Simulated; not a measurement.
Program: an electronic-structure code.

The input (input.yaml):

```yaml
crystal:
  lattice:
    - [4.62438, 0.0, 0.0]
    - [0.0, 4.62438, 0.0]
    - [0.0, 0.0, 10.323269]
  atoms:
    - { symbol: Na, position: [0.00398462, 0.00773313, 0.55952796] }
    - { symbol: Lu, position: [-0.00887294, 0.5029043, 0.2522202] }
    - { symbol: Lu, position: [0.00591131, 0.00703711, 0.00093352] }
    - { symbol: O, position: [-0.02584785, 0.46958763, 0.4568563] }
    - { symbol: O, position: [0.03822894, -0.01351735, 0.77743495] }
    - { symbol: O, position: [0.00145017, 0.05181575, 0.20421559] }
    - { symbol: O, position: [0.03063278, 0.5249788, 0.03443839] }
    - { symbol: Na, position: [-0.03443166, 0.48731859, 0.75536983] }
    - { symbol: Na, position: [0.48848725, 0.48149906, -0.01373293] }
    - { symbol: Lu, position: [0.51371274, 0.00794189, 0.74985221] }
    - { symbol: Lu, position: [0.50018697, 0.4902369, 0.49438599] }
    - { symbol: O, position: [0.51123437, 0.01512307, 0.94190533] }
    - { symbol: O, position: [0.45859418, 0.49725395, 0.28977294] }
    - { symbol: O, position: [0.43011738, 0.46367458, 0.71012098] }
    - { symbol: O, position: [0.49626433, -0.06402438, 0.5402564] }
basis:
  ecutwfc: 420.0
kpoints:
  mp_grid: { grid: [2, 2, 1] }
hamiltonian:
  xc: pbesol
scf:
  occupations: { method: fermi_dirac, width: 0.05 }
  lower_state_search: "off"
  max_iter: 75
md:
  timestep: 1
  n_steps: 25
  ensemble: nvt_langevin
  temperature: 910.0
  initial_velocities: maxwell_boltzmann
  seed: 403797
  friction: 0.05
  masses: [{ species: Na, mass: 0.0 }]
```

Run as:

```bash
$ dft run input.yaml --threads 1 --pin off --max-ram 3072MiB --backend cpu --events-out ev --progress --plain --runs-dir out
```

**Question.** Does this input run?

**Answer.** The input was rejected before any iteration.

```
Error: invalid value for `md.masses[].mass`: must be finite and > 0; got 0 u
```

Run time: the PBEsol dynamics run behind this (15 atoms in its input) lasted 0.02 s of wall time on one thread of Arm Neoverse V1. The host was shared, and the program was a development build.
